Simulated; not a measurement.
# Zr4GePd: what a guessed cell relaxes into, part 2 of 2

Where does this trial cell of Zr4GePd go when cell and atoms are let free?

DFT PBE, scalar-relativistic, plane waves, PAW.

## 4. Spin check on a coarse mesh

File input.yaml:

```yaml
crystal:
  lattice:
    - [0.0, 3.9615193164, 3.9615193164]
    - [3.9615193164, 0.0, 3.9615193164]
    - [3.9615193164, 3.9615193164, 0.0]
  atoms:
    - { symbol: Zr, position: [0.6263789527, 0.1245403491, 0.1245403491], spin: 1.0 }
    - { symbol: Zr, position: [0.1245403491, 0.1245403491, 0.1245403491], spin: 1.0 }
    - { symbol: Zr, position: [0.1245403491, 0.6263789527, 0.1245403491], spin: 1.0 }
    - { symbol: Zr, position: [0.1245403491, 0.1245403491, 0.6263789527], spin: 1.0 }
    - { symbol: Ge, position: [0.75, 0.75, 0.75] }
    - { symbol: Pd, position: [0.5, 0.5, 0.5], spin: 1.0 }
basis:
  ecutwfc: 420
kpoints:
  mp_grid: { grid: [4, 4, 4] }
hamiltonian:
  xc: pbe
scf:
  occupations: { method: gaussian, width: 0.1 }
  lower_state_search: "off"
output:
  forces: true
  stress: true
  eigenvalues: true
  populations: true
magnetization:
  spin_polarized: true
```

Started as:

```sh
$ dft run input.yaml --threads 1 --pin off --max-ram 2560MiB --backend cpu --events-out ev --progress --plain --runs-dir out
```

Log, cut to the lines that bear on the results:

```text
[...]
SCF converged after 16 iterations
Magnetization: 0.0000 μB (40.0000 up, 40.0000 down)
Absolute magnetization: 0.0000 μB (∫|ρ↑−ρ↓|, with the PAW one-centre terms)
Spin contamination: 0.0000 ħ² per cell (⟨S²⟩ above its minimum at these occupations)
Per-site moments (μB) at R_I (Å): [(3.519697272603526e-6, 1.151253063044997), (3.519697272497248e-6, 1.151253063044997), (3.519697272447791e-6, 1.151253063044997), (3.5196972725737223e-6, 1.151253063044997), (-9.351392809250466e-7, 1.354495772242141), (6.19398840479582e-8, 1.3554016648541851)]
Free energy (F): -28001.999071 eV
[...]
E sigma→0 (E₀):  -28001.985563 eV
Entropy (-TS):   -0.027015 eV (-4.502 meV/atom)
Fermi energy:    14.366137 eV
[...]
--- Forces (eV/Å), atoms counted from 1 ---
  atom   1  Zr     0.00055463    -0.00055463    -0.00055463
  atom   2  Zr     0.00055463     0.00055463     0.00055463
  atom   3  Zr    -0.00055463     0.00055463    -0.00055463
  atom   4  Zr    -0.00055463    -0.00055463     0.00055463
  atom   5  Ge     0.00000000    -0.00000000    -0.00000000
  atom   6  Pd    -0.00000000     0.00000000     0.00000000
[...]
--- Stress (GPa, compression-positive) ---
        0.043019       0.000000      -0.000000
       -0.000000       0.043019       0.000000
       -0.000000       0.000000       0.043019
  P = ⅓ Tr σ = 0.0430 GPa (0.430 kbar)
--- Band table (eV; the first three rows and the last of 16) ---
[...]
--- Löwdin populations: 6 sites ---
  site symbol       q [e]    m [muB]
     0     Zr     11.9707     0.0000
     1     Zr     11.9707     0.0000
     2     Zr     11.9707     0.0000
     3     Zr     11.9707     0.0000
     4     Ge     14.4505    -0.0000
     5     Pd     17.2736    -0.0000
  spilling = 0.004915 (of n_electrons = 80.000000)
```

It took 30 s on 1 thread of AMD EPYC (Zen 3), shared host; peak memory 0.45 GiB.

Per atom:

```
atom  Löwdin electrons
 Zr1             11.97
 Zr2             11.97
 Zr3             11.97
 Zr4             11.97
 Ge5             14.45
 Pd6             17.27
```

The Löwdin counts miss 0.39 of the 80 electrons, which the atomic orbitals do not span, so they are no charges.

The same cell is solved with trial moments on Pd and Zr. The largest site moment that stays is 0.00 μB and the cell's total 0.00 μB. The workflow keeps spin only above 0.25 μB on a site, so the next run goes without spin.

## 5. Final relaxation

The end of the coarse run is made exact in the group found at a tolerance of 0.06 Å and reduced to its primitive cell.

File input.yaml:

```yaml
crystal:
  lattice:
    - [0.0, 3.9615193164, 3.9615193164]
    - [3.9615193164, 0.0, 3.9615193164]
    - [3.9615193164, 3.9615193164, 0.0]
  atoms:
    - { symbol: Zr, position: [0.6263789527, 0.1245403491, 0.1245403491] }
    - { symbol: Zr, position: [0.1245403491, 0.1245403491, 0.1245403491] }
    - { symbol: Zr, position: [0.1245403491, 0.6263789527, 0.1245403491] }
    - { symbol: Zr, position: [0.1245403491, 0.1245403491, 0.6263789527] }
    - { symbol: Ge, position: [0.75, 0.75, 0.75] }
    - { symbol: Pd, position: [0.5, 0.5, 0.5] }
basis:
  ecutwfc: 420
kpoints:
  mp_grid: { grid: [8, 8, 8] }
hamiltonian:
  xc: pbe
scf:
  occupations: { method: gaussian, width: 0.1 }
output:
  forces: true
  stress: true
  eigenvalues: true
  write_density: true
  write_potential: true
  elf: true
  volumetric_format: npy
relax:
  adjacent_minimum: "off"
  f_tol: 0.01
  max_steps: 80
  cell: { stress_tol: 0.05 }
```

Started as:

```sh
$ dft run input.yaml --threads 1 --pin off --max-ram 2560MiB --backend cpu --events-out ev --progress --plain --runs-dir out
```

Log, cut to the lines that bear on the results:

```text
Warning: RAYON_NUM_THREADS=1 ignored (pool sized by the plan → 1); use --threads N
[...]
[... 5 set-up lines as earlier in the session ...]
[...]
Crystal: 6 atoms, lattice volume = 124.341 Å³
Basis set: ecut = 420 eV, 2421 PW (Γ), exchange–correlation on 80×80×80 points (8 copies of the dense FFT grid, shifted against one another)
Bands: 48, of which v1, the nominal top of the filled ones, is band 40 counted from 1 (39 counted from 0)
[... 1 set-up line as earlier in the session ...]
Space group: F-43m (ITA 216), of the structure as read, at distance tolerance 5.0e-5 Å
k-points: 29 of 512 (time reversal used)
[...]
       -0.000000       0.000000      -0.004572
  P = ⅓ Tr σ = -0.0046 GPa (-0.046 kbar)
--- Band table (eV; the first three rows and the last of 29) ---
[...]
--- Relaxed structure (3 steps of the walk, 3 accepted, 1 SCFs on fresh bases) ---
  F+E_penalty+E_count = -28001.92978449 eV   max|allowed force component| = 1.978e-3 eV/Å   (the final SCF, on the basis selected at the relaxed cell)
  cell:  # Å, volume = 125.0721 Å³
    - [5.031679882484394e-34, 3.9692657098037714, 3.9692657098037714]
    - [3.9692657098037714, 1.0127051915379982e-33, 3.9692657098037714]
    - [3.9692657098037714, 3.9692657098037714, 1.6814727708555442e-33]
  atoms:
    - { symbol: Zr, position: [0.6263724021316059, 0.12454253262279796, 0.12454253262279796] }
    - { symbol: Zr, position: [0.12454253262279798, 0.12454253262279798, 0.12454253262279798] }
    - { symbol: Zr, position: [0.12454253262279796, 0.6263724021316059, 0.12454253262279796] }
    - { symbol: Zr, position: [0.12454253262279798, 0.12454253262279798, 0.6263724021316059] }
    - { symbol: Ge, position: [0.75, 0.75, 0.75] }
    - { symbol: Pd, position: [0.5, 0.5, 0.5] }
```

Run time: 2.4 min. Hardware: 1 thread of AMD EPYC (Zen 3), shared host; peak memory 0.49 GiB.

The steps of the relaxation:

```csv
step,E - E(step 1) (eV/cell),largest force component (eV/Å),pressure (GPa),volume (Å³)
1,0.0000,0.0018,0.47,124.34
2,-0.0004,0.0091,-0.31,125.55
3,-0.0009,0.0020,0.00,125.07
4,-0.0011,0.0020,0.00,125.07
```

Step 1 is the start. Step 4 repeats the geometry before it on a plane-wave basis chosen anew for that cell, so its energy need not be comparable with the rows above.

Lengths and angles in the start's conventional setting:

|  | before | after | change |
| --- | --- | --- | --- |
| a (Å) | 7.923 | 7.939 | +0.2 % |
| b (Å) | 7.923 | 7.939 | +0.2 % |
| c (Å) | 7.923 | 7.939 | +0.2 % |
| volume (Å³/atom) | 20.72 | 20.85 | +0.6 % |
| shortest distance (Å) | 2.791 | 2.796 | +0.2 % |
| space group (0.01 Å) | F-43m | F-43m | same |

The run keeps the 24 symmetry operations of the start, so it could not have lowered the symmetry.

Axes a, b and c in the maps are those of this run's conventional cell (a, b, c = 7.939, 7.939, 7.939 Å).

Density in a lattice plane of the grid's cell (edges 7.94 and 7.94 Å, at 0.125 of the third edge), which holds Zr.

Ten even steps from ' ' (0.11 e/Å³) to '@' (4.09 e/Å³):
```
  ::++##++::                                    
..++@@%%@@++..                                  
..++@@%%@@++..                                  
  ::++##++::                                    
      ....      ....                            
              ::++##++::                        
            ..++@@%%@@++..                      
            ..++@@%%@@++..                      
..            ::++##++::                        
....              ....      ....              ..
                          ::++##++::            
                        ..++@@%%@@++..          
                        ..++@@%%@@++..          
                          ::++##++::            
                              ....      ....    
                                      ::++##++::
..                                  ..++@@%%@@++
..                                  ..++@@%%@@++
                        ..            ::++##++::
    ....              ......              ....  
```
Columns run along the first of these edges and rows up along the second, over one cell in 24 and 20 even steps from the bottom left corner. Atoms in the plane (fractional): Zr at (0.12, 0.88), Zr at (0.62, 0.38), Zr at (0.38, 0.62), Zr at (0.88, 0.12).

ELF in the same plane.

Values, 12 rows by 12 columns:
```
0.32 0.70 0.73 0.28 0.32 0.29 0.23 0.16 0.23 0.34 0.36 0.39
0.26 0.74 0.74 0.33 0.35 0.32 0.26 0.23 0.40 0.49 0.57 0.36
0.10 0.28 0.33 0.25 0.33 0.28 0.11 0.34 0.50 0.43 0.49 0.34
0.26 0.32 0.35 0.33 0.74 0.73 0.26 0.36 0.57 0.50 0.40 0.23
0.23 0.29 0.32 0.28 0.74 0.70 0.32 0.39 0.36 0.34 0.23 0.16
0.30 0.23 0.26 0.10 0.26 0.32 0.24 0.32 0.26 0.11 0.26 0.23
0.23 0.16 0.23 0.34 0.36 0.39 0.32 0.70 0.73 0.28 0.32 0.29
0.26 0.23 0.40 0.49 0.57 0.36 0.26 0.74 0.74 0.33 0.35 0.32
0.11 0.34 0.50 0.43 0.49 0.34 0.10 0.28 0.33 0.25 0.33 0.28
0.26 0.36 0.57 0.50 0.40 0.23 0.26 0.32 0.35 0.33 0.74 0.73
0.32 0.39 0.36 0.34 0.23 0.16 0.23 0.29 0.32 0.28 0.74 0.70
0.24 0.32 0.26 0.11 0.26 0.23 0.30 0.23 0.26 0.10 0.26 0.32
```
Columns run along the first of these edges and rows up along the second, over one cell in 12 and 12 even steps from the bottom left corner. Atoms in the plane (fractional): Zr at (0.12, 0.88), Zr at (0.62, 0.38), Zr at (0.38, 0.62), Zr at (0.88, 0.12).

Both are smooth fields of the valence electrons: close to the nuclei they are not physical.

Outside the cores ELF peaks at 0.59 beside Ge, off the lines to its neighbours, 1.4 Å from Ge; 0.47 between the atoms, 1.7 Å from Zr.

## 6. Results

The summary covers parts 1 to 2. Changes of volume or cell count from the first structure of part 1.

```
                              quantity                                                                      value
symmetry at the end (tolerance 0.05 Å)                                                space group F-43m (No. 216)
                     conventional cell  a = 7.939 Å, b = 7.939 Å, c = 7.939 Å, α = 90.00°, β = 90.00°, γ = 90.00°
                                volume                                                              20.85 Å³/atom
              energy over the elements                                                              +0.21 eV/atom
                       gap on the mesh                                                               none (metal)
```

The space group F-43m (No. 216) is kept, and the volume per atom grows by 28.2 % from the first guess. With a positive formation energy it can't be a ground state. No finished test with a distortion of lower symmetry is shown, so the end may be a saddle point. Other magnetic orders were not searched.
